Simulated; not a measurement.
# TePb2S (R-3m): notebook

One crystal, TePb2S, is run at these levels: PBEsol; tasks: single point, equation of state.

All numbers are computed with an electronic-structure code; they aren't measurements. Logs are shortened: lines on timing, memory, paths and dates and some standing lists are left out, and cuts for length are marked.

### 1 Starting point

It takes space group R-3m (No. 166, trigonal). Conventional cell: a = 4.444 Å, b = 4.444 Å, c = 21.780 Å, α = 90.00°, β = 90.00°, γ = 120.00°. Around Pb (site symmetry 3m) lie 3 S at 3.04 Å and 3 Te at 3.25 Å. Te (site symmetry -3m) is surrounded by 6 Pb at 3.25 Å. S (site symmetry -3m) has 6 Pb at 3.04 Å as nearest neighbours.

The cell comes from a database or a generator and needn't be the stable form of this composition.

### 2 Single point, PBEsol, 29.18 Å³/atom (volume scaled by 0.94)

File input.yaml:

```yaml
crystal:
  lattice:
    - [2.1766168958, 1.2566703507, 7.1116889683]
    - [-2.1766168958, 1.2566703507, 7.1116889683]
    - [0.0, -2.5133407014, 7.1116889683]
  atoms:
    - { symbol: Pb, position: [0.258288, 0.258288, 0.258288] }
    - { symbol: Pb, position: [0.741712, 0.741712, 0.741712] }
    - { symbol: Te, position: [0.5, 0.5, 0.5] }
    - { symbol: S, position: [0.0, 0.0, 0.0] }
kpoints:
  mp_grid: { grid: [7, 7, 7] }
scf:
  occupations: { method: fermi_dirac, width: 0.05 }
hamiltonian:
  xc: pbesol
  pseudopotentials: { kind: all_electron, lapw: { basis_error: 0.002 } }
output:
  forces: true
  stress: true
  eigenvalues: true
```

Potentials or basis: all-electron LAPW, scalar-relativistic.

On the command line:

```
dft run input.yaml --threads 2 --pin off --max-ram 6144MiB --backend cpu --events-out ev --progress --plain --runs-dir out
```

The program printed:

```text
Warning: RAYON_NUM_THREADS=2 ignored (pool sized by the plan → 2); use --threads N
LAPW: plane waves up to 6.696 Å⁻¹, error target 2.0e-3 eV per atom; small_component_spin mean_spin; S in spheres of 1.350 Å, 14 of its electrons in bands, Dirac shells []; Te in spheres of 1.554 Å, 24 of its electrons in bands, Dirac shells []; Pb in spheres of 1.630 Å, 36 of its electrons in bands, Dirac shells [] (how accurate: hamiltonian.pseudopotentials.lapw.basis_error, Limitations)
Engine: dft, x86_64-unknown-linux-gnu
Pseudopotentials: kind: all_electron
Pseudopotential: Pb, LAPW, valence charge 36, lapw/all_electron/scalar/gaussian/Pb, Koelling and Harmon's equation, gaussian nucleus
Pseudopotential: Te, LAPW, valence charge 24, lapw/all_electron/scalar/gaussian/Te, Koelling and Harmon's equation, gaussian nucleus
Pseudopotential: S, LAPW, valence charge 14, lapw/all_electron/scalar/gaussian/S, Koelling and Harmon's equation, gaussian nucleus
Functional definition: PBEsol
  exchange = pbesol_x
  correlation = pbesol_c
Crystal: 4 atoms, lattice volume = 116.715 Å³
Basis set: ecut = 170.83376835624517 eV, 609 PW (Γ), FFT grids on a1−a3, a2−a3, a3, exchange–correlation at level 2
Bands: 66, of which v1, the nominal top of the filled ones, is band 55 counted from 1 (54 counted from 0)
Symmetry: 12 space group operations
Space group: R-3m (ITA 166), of the structure as read, at distance tolerance 4.9e-5 Å
k-points: 44 of 343
Non-local potential: Pb, projectors of the file, none
Non-local potential: Te, projectors of the file, none
Non-local potential: S, projectors of the file, none
Initial density: superposition of atomic densities (chi_scale 0.1, normalization cell, long waves kept (reshape's long-wave potential 0.36 eV rms))
Initial wavefunctions: plane waves of lowest kinetic energy (no species holds an atomic orbital)
Functional: x = pbesol(κ = 0.804, μ = 0.12345679012345678), c = pbesol(β = 0.046)
iter 1 solved again at ethr=1.47e-3 eV; its pass at ethr=1.00e-1 eV (dr2=1.62e0 eV) is discarded
SCF iter   1: F=—  HF=-1331484.098007 eV  |F-HF|=—  |Δ(HF+E_count)|=         —  Δρ=2.38e-2  dr2=1.62e0  ethr=1.47e-3  ⟨swp⟩=2.1  Hψ=17915  notcnv=0
preconditioner: auto → Resta (q_TF=auto, 2.701 Å⁻¹)  ε∞=2.8  [insulator: Δε(μ)=0.686 eV  Ē_g=16.086 eV  σ=0.050 eV  W_gap=1.00  n_scr=36 (ndim 8)  ℏωp=21.7 eV  f_vac=0.073  D(μ)=0.00/eV (n_scr^D=0)  ε∞_Penn≈2.8]
SCF iter   2: F=—  HF=-1331483.556247 eV  |F-HF|=—  |Δ(HF+E_count)|=   5.42e-1  Δρ=7.60e-3  dr2=1.69e-1  ethr=1.47e-3  ⟨swp⟩=3.0  Hψ=9206  notcnv=0
SCF iter   3: F=—  HF=-1331483.536442 eV  |F-HF|=—  |Δ(HF+E_count)|=   1.98e-2  Δρ=5.49e-3  dr2=8.36e-2  ethr=1.54e-4  ⟨swp⟩=2.0  Hψ=8936  notcnv=0
SCF iter   4: F=—  HF=-1331483.530078 eV  |F-HF|=—  |Δ(HF+E_count)|=   6.36e-3  Δρ=1.66e-3  dr2=8.72e-3  ethr=7.60e-5  ⟨swp⟩=2.0  Hψ=8145  notcnv=0
iter 5 solved again at ethr=1.86e-7 eV; its pass at ethr=7.93e-6 eV (dr2=2.04e-4 eV) is discarded
SCF iter   5: F=—  HF=-1331483.530737 eV  |F-HF|=—  |Δ(HF+E_count)|=   6.59e-4  Δρ=4.08e-4  dr2=2.05e-4  ethr=1.86e-7  ⟨swp⟩=2.0  Hψ=14570  notcnv=0
SCF iter   6: F=—  HF=-1331483.530647 eV  |F-HF|=—  |Δ(HF+E_count)|=   9.01e-5  Δρ=1.13e-4  dr2=2.44e-5  ethr=1.86e-7  ⟨swp⟩=3.0  Hψ=8755  notcnv=0
SCF iter   7: F=—  HF=-1331483.530650 eV  |F-HF|=—  |Δ(HF+E_count)|=   2.75e-6  Δρ=5.26e-5  dr2=3.50e-6  ethr=2.22e-8  ⟨swp⟩=2.8  Hψ=8690  notcnv=0
SCF iter   8: F=—  HF=-1331483.530653 eV  |F-HF|=—  |Δ(HF+E_count)|=   3.31e-6  Δρ=2.16e-5  dr2=6.85e-7  ethr=3.19e-9  ⟨swp⟩=3.0  Hψ=8882  notcnv=0
SCF iter   9: F=-1331483.530654 eV  HF=-1331483.530654 eV  |F-HF|=5.12e-9  |Δ(HF+E_count)|=   9.99e-7  Δρ=4.62e-6  dr2=3.89e-8  ethr=6.23e-10  ⟨swp⟩=3.0  Hψ=9019  notcnv=0
SCF 1 converged in 9 iterations: F = -1331483.530654 eV  dr2 = 3.89e-8
SCF converged after 9 iterations
Free energy (F): -1331483.530654 eV
Harris-Foulkes:  -1331483.530654 eV  (|F-HF|=5.12e-9)
Internal energy: -1331483.530622 eV  (E = F + TS)
E sigma→0 (E₀):  -1331483.530638 eV
Entropy (-TS):   -0.000032 eV (-0.008 meV/atom)
Fermi energy:    12.233522 eV
--- Per-component energies (eV) ---
  E_band       = -6895.301396
  E_kinetic    = 1515514.922913
  E_xc         = -26247.135565
  E_electrostatic = -2820751.317970  (all electrons and nuclei)
  E_smearing   = -0.000032  (= −TS)
  E_closure    = 0.000000  (closes the sum)
  E_atoms      = -1331465.953787  (free atoms, spherical and without spin; not in F)
  Σ components = -1331483.530654   (vs F -1331483.530654, Δ=0.00e0)
  Basis errors (estimates in eV, not in F): energy 6.2e-4 per atom: plane waves 5.5e-4 (3.1e-4 summed), levels above the bands 7.5e-67, relativity 7.3e-8, radial functions 6.4e-5, core shells 1.2e-8; eigenvalues (radial functions only) 3.4e-5; not estimated: angular momenta, meshes, grids; target (lapw.basis_error) 2.0e-3; muffin-tin radii S 1.350 Å, Te 1.554 Å, Pb 1.630 Å
--- Forces (eV/Å), atoms counted from 1 ---
  atom   1  Pb     0.00000000     0.00000000     0.08263308
  atom   2  Pb     0.00000000    -0.00000000    -0.08263308
  atom   3  Te     0.00000000     0.00000000    -0.00000000
  atom   4  S     -0.00000000     0.00000000     0.00000000
  max |Σ_I F_I| component: 6.31e-30 eV/Å
--- Stress (GPa, compression-positive) ---
        0.264918       0.000000       0.000000
        0.000000       0.264918      -0.000000
        0.000000      -0.000000       0.248855
  P = ⅓ Tr σ = 0.2596 GPa (2.596 kbar)
--- Band table (eV; the first three rows and the last of 44) ---
  k-point 0: bands = ["-192.9014", "-146.6946", "-137.9673", "-137.9673", "-137.9477", "-127.4615", "-127.4615", "-116.5104", "-116.5104", "-116.5082", "-116.5082", "-116.5077", "-116.5077", "-116.5077", "-116.5077", "-116.5059", "-116.5059", "-116.5058", "-116.5058", "-116.5058", "-116.5058", "-96.8114", "-96.7916", "-96.7916", "-69.2527", "-69.2526", "-69.2520", "-69.2520", "-69.2520", "-69.2520", "-24.2526", "-24.2519", "-24.2519", "-24.2305", "-24.2305", "-4.7932", "-4.7932", "-4.7723", "-4.7723", "-4.7669", "-4.7649", "-4.7634", "-4.7634", "-4.7296", "-4.7296", "-1.1841", "0.6020", "3.1814", "6.1029", "9.7688", "9.7688", "10.1633", "11.1199", "11.1199", "11.9897", "12.4976", "13.4565", "13.4565", "16.5785", "16.5785", "16.6358", "17.9925", "18.1331", "18.1331", "19.6348", "20.1707"]
  k-point 1: bands = ["-192.9014", "-146.6946", "-137.9673", "-137.9673", "-137.9477", "-127.4615", "-127.4615", "-116.5104", "-116.5104", "-116.5082", "-116.5082", "-116.5077", "-116.5077", "-116.5077", "-116.5077", "-116.5059", "-116.5059", "-116.5058", "-116.5058", "-116.5058", "-116.5058", "-96.8114", "-96.7916", "-96.7916", "-69.2527", "-69.2526", "-69.2520", "-69.2520", "-69.2520", "-69.2520", "-24.2525", "-24.2520", "-24.2519", "-24.2304", "-24.2302", "-4.8058", "-4.7876", "-4.7768", "-4.7720", "-4.7683", "-4.7609", "-4.7602", "-4.7578", "-4.7350", "-4.7295", "-1.0343", "0.7118", "3.3418", "5.6097", "9.2614", "9.5982", "10.0562", "10.7910", "10.7955", "11.0810", "13.4528", "13.9760", "14.9222", "15.2722", "16.1672", "16.2529", "17.5534", "18.6213", "18.8720", "19.6560", "20.5716"]
  k-point 2: bands = ["-192.9014", "-146.6946", "-137.9673", "-137.9673", "-137.9477", "-127.4615", "-127.4615", "-116.5104", "-116.5104", "-116.5082", "-116.5082", "-116.5077", "-116.5077", "-116.5077", "-116.5077", "-116.5059", "-116.5059", "-116.5058", "-116.5058", "-116.5058", "-116.5058", "-96.8114", "-96.7916", "-96.7916", "-69.2527", "-69.2526", "-69.2520", "-69.2520", "-69.2520", "-69.2520", "-24.2523", "-24.2521", "-24.2520", "-24.2304", "-24.2296", "-4.8332", "-4.7915", "-4.7813", "-4.7747", "-4.7672", "-4.7552", "-4.7507", "-4.7443", "-4.7388", "-4.7278", "-0.6324", "0.9845", "3.6401", "4.7337", "7.8761", "9.2575", "9.7875", "10.2657", "10.2960", "11.0680", "13.5312", "14.6478", "14.8493", "15.6283", "15.8963", "16.9965", "17.1845", "18.8497", "19.9116", "20.4058", "20.7212"]
  k-point 43: bands = ["-192.9014", "-146.6946", "-137.9673", "-137.9673", "-137.9477", "-127.4615", "-127.4615", "-116.5104", "-116.5104", "-116.5082", "-116.5082", "-116.5077", "-116.5077", "-116.5077", "-116.5077", "-116.5059", "-116.5059", "-116.5058", "-116.5058", "-116.5058", "-116.5058", "-96.8114", "-96.7916", "-96.7916", "-69.2527", "-69.2526", "-69.2520", "-69.2520", "-69.2520", "-69.2520", "-24.2525", "-24.2520", "-24.2519", "-24.2304", "-24.2302", "-4.8002", "-4.7853", "-4.7813", "-4.7722", "-4.7676", "-4.7614", "-4.7596", "-4.7555", "-4.7364", "-4.7343", "-0.8636", "0.2675", "4.2490", "4.9728", "9.0970", "9.4858", "9.9465", "11.0129", "11.0970", "11.5061", "13.1415", "13.9240", "13.9972", "15.7002", "15.8672", "16.1943", "17.1525", "18.4609", "18.9746", "20.0124", "20.4208"]
```

Wall time 15 s (2 threads of Intel Xeon Platinum 8488C (Sapphire Rapids), shared host); peak memory 0.6 GiB.

What came out:

```
Free energy            : -1331483.5307 eV
Pressure               : 0.3 GPa
Largest force          : 0.083 eV/Å
Band gap on the k mesh : 0.51 eV, direct
```

Caveat: spin-orbit coupling is left out, which as a rule narrows the gap of such compounds by several tenths of an eV; an odd mesh through Γ misses points on the zone boundary, where band edges often lie.

### 3 Single point, PBEsol, 29.80 Å³/atom (volume scaled by 0.96)

Changes to input.yaml since step 2:

```diff
@@ -2,5 +2,5 @@
   lattice:
-    - [2.1766168958, 1.2566703507, 7.1116889683]
-    - [-2.1766168958, 1.2566703507, 7.1116889683]
-    - [0.0, -2.5133407014, 7.1116889683]
+    - [2.1919456888, 1.2655204335, 7.1617729351]
+    - [-2.1919456888, 1.2655204335, 7.1617729351]
+    - [0.0, -2.531040867, 7.1617729351]
   atoms:
```

Potentials or basis: all-electron LAPW, scalar-relativistic.

On the command line:

```
dft run input.yaml --threads 2 --pin off --max-ram 6144MiB --backend cpu --events-out ev --progress --plain --runs-dir out
```

Run time: 15 s. Hardware: 2 threads of Intel Xeon Platinum 8488C (Sapphire Rapids), shared host; peak memory 0.6 GiB.

It converged, with:

- Free energy: -1331483.5262 eV
- Pressure: -0.8 GPa
- Largest force: 0.067 eV/Å
- Band gap on the k mesh: 0.56 eV, direct

Caveat: spin-orbit coupling is left out, which as a rule narrows the gap of such compounds by several tenths of an eV; an odd mesh through Γ misses points on the zone boundary, where band edges often lie.

### 4 Single point, PBEsol, 30.42 Å³/atom (volume scaled by 0.98)

Changes to input.yaml since step 3:

```diff
@@ -2,5 +2,5 @@
   lattice:
-    - [2.1919456888, 1.2655204335, 7.1617729351]
-    - [-2.1919456888, 1.2655204335, 7.1617729351]
-    - [0.0, -2.531040867, 7.1617729351]
+    - [2.2070630334, 1.2742484364, 7.2111660334]
+    - [-2.2070630334, 1.2742484364, 7.2111660334]
+    - [0.0, -2.5484968729, 7.2111660334]
   atoms:
```

On the command line:

```
dft run input.yaml --threads 2 --pin off --max-ram 6144MiB --backend cpu --events-out ev --progress --plain --runs-dir out
```

Wall time 15 s (2 threads of Intel Xeon Platinum 8488C (Sapphire Rapids), shared host); peak memory 0.6 GiB.

It converged, with:

* Free energy: -1331483.5062 eV
* Pressure: -1.7 GPa
* Largest force: 0.052 eV/Å
* Band gap on the k mesh: 0.62 eV, direct

Caveat: spin-orbit coupling is left out, which as a rule narrows the gap of such compounds by several tenths of an eV; an odd mesh through Γ misses points on the zone boundary, where band edges often lie.

### 5 Single point, PBEsol, 31.04 Å³/atom

Changes to input.yaml since step 4:

```diff
@@ -2,5 +2,5 @@
   lattice:
-    - [2.2070630334, 1.2742484364, 7.2111660334]
-    - [-2.2070630334, 1.2742484364, 7.2111660334]
-    - [0.0, -2.5484968729, 7.2111660334]
+    - [2.2219760738, 1.2828584843, 7.2598916063]
+    - [-2.2219760738, 1.2828584843, 7.2598916063]
+    - [0.0, -2.5657169687, 7.2598916063]
   atoms:
```

On the command line:

```
dft run input.yaml --threads 2 --pin off --max-ram 6144MiB --backend cpu --events-out ev --progress --plain --runs-dir out
```

It took 15 s on 2 threads of Intel Xeon Platinum 8488C (Sapphire Rapids), shared host; peak memory 0.59 GiB.

Results (log left out):

```
Free energy            : -1331483.4724 eV
Pressure               : -2.6 GPa
Largest force          : 0.039 eV/Å
Band gap on the k mesh : 0.67 eV, direct
```

Caveat: spin-orbit coupling is left out, which as a rule narrows the gap of such compounds by several tenths of an eV; an odd mesh through Γ misses points on the zone boundary, where band edges often lie.

### 6 Single point, PBEsol, 31.66 Å³/atom (volume scaled by 1.02)

Changes to input.yaml since step 5:

```diff
@@ -2,5 +2,5 @@
   lattice:
-    - [2.2219760738, 1.2828584843, 7.2598916063]
-    - [-2.2219760738, 1.2828584843, 7.2598916063]
-    - [0.0, -2.5657169687, 7.2598916063]
+    - [2.236691576, 1.2913544834, 7.3079717598]
+    - [-2.236691576, 1.2913544834, 7.3079717598]
+    - [0.0, -2.582708967, 7.3079717598]
   atoms:
```

Potentials or basis: all-electron LAPW, scalar-relativistic.

On the command line:

```
dft run input.yaml --threads 2 --pin off --max-ram 6144MiB --backend cpu --events-out ev --progress --plain --runs-dir out
```

Run time: 15 s. Hardware: 2 threads of Intel Xeon Platinum 8488C (Sapphire Rapids), shared host; peak memory 0.59 GiB.

Results (log left out):

| Property | Result |
| --- | --- |
| Free energy | -1331483.4263 eV |
| Pressure | -3.3 GPa |
| Largest force | 0.027 eV/Å |
| Band gap on the k mesh | 0.71 eV, direct |

Caveat: spin-orbit coupling is left out, which as a rule narrows the gap of such compounds by several tenths of an eV; an odd mesh through Γ misses points on the zone boundary, where band edges often lie.

### 7 Single point, PBEsol, 32.28 Å³/atom (volume scaled by 1.04)

Changes to input.yaml since step 6:

```diff
@@ -2,5 +2,5 @@
   lattice:
-    - [2.236691576, 1.2913544834, 7.3079717598]
-    - [-2.236691576, 1.2913544834, 7.3079717598]
-    - [0.0, -2.582708967, 7.3079717598]
+    - [2.2512159542, 1.2997401371, 7.3554274516]
+    - [-2.2512159542, 1.2997401371, 7.3554274516]
+    - [0.0, -2.5994802744, 7.3554274516]
   atoms:
```

On the command line:

```
dft run input.yaml --threads 2 --pin off --max-ram 6144MiB --backend cpu --events-out ev --progress --plain --runs-dir out
```

Wall time 15 s (2 threads of Intel Xeon Platinum 8488C (Sapphire Rapids), shared host); peak memory 0.59 GiB.

Results (log left out):

```
Free energy            : -1331483.3691 eV
Pressure               : -4.0 GPa
Largest force          : 0.016 eV/Å
Band gap on the k mesh : 0.75 eV, direct
```

Caveat: spin-orbit coupling is left out, which as a rule narrows the gap of such compounds by several tenths of an eV; an odd mesh through Γ misses points on the zone boundary, where band edges often lie.

### 8 Single point, PBEsol, 32.90 Å³/atom (volume scaled by 1.06)

Changes to input.yaml since step 7:

```diff
@@ -2,5 +2,5 @@
   lattice:
-    - [2.2512159542, 1.2997401371, 7.3554274516]
-    - [-2.2512159542, 1.2997401371, 7.3554274516]
-    - [0.0, -2.5994802744, 7.3554274516]
+    - [2.265555296, 1.3080189599, 7.4022785712]
+    - [-2.265555296, 1.3080189599, 7.4022785712]
+    - [0.0, -2.61603792, 7.4022785712]
   atoms:
```

On the command line:

```
dft run input.yaml --threads 2 --pin off --max-ram 6144MiB --backend cpu --events-out ev --progress --plain --runs-dir out
```

Wall time 15 s (2 threads of Intel Xeon Platinum 8488C (Sapphire Rapids), shared host); peak memory 0.59 GiB.

The run converged. Its results:

- Free energy: -1331483.3022 eV
- Pressure: -4.6 GPa
- Largest force: 0.006 eV/Å
- Band gap on the k mesh: 0.79 eV, direct

Caveat: spin-orbit coupling is left out, which as a rule narrows the gap of such compounds by several tenths of an eV; an odd mesh through Γ misses points on the zone boundary, where band edges often lie.

### 9 Equation of state, PBEsol

Potentials or basis: all-electron LAPW, scalar-relativistic.

No new run: the results of the series are fitted here.

Results:

| Property | Result |
| --- | --- |
| Equilibrium volume | 29.32 Å³/atom |
| Bulk modulus at fixed shape and positions | 52 GPa |
| Pressure derivative of the bulk modulus | 4.5 |

Energy against volume, from the lowest point:
```
volume (Å³/atom)  energy (meV/atom)
          29.179               0.00
          29.800               1.11
          30.420               6.11
          31.041              14.56
          31.662              26.10
          32.283              40.39
          32.904              57.12
```

Caveat: the cell was scaled at fixed shape and fractional positions, which overstates the stiffness of a crystal with free parameters, most of all of layers and chains. The run has no spin-orbit coupling, so splittings on Pb, Te are missing.
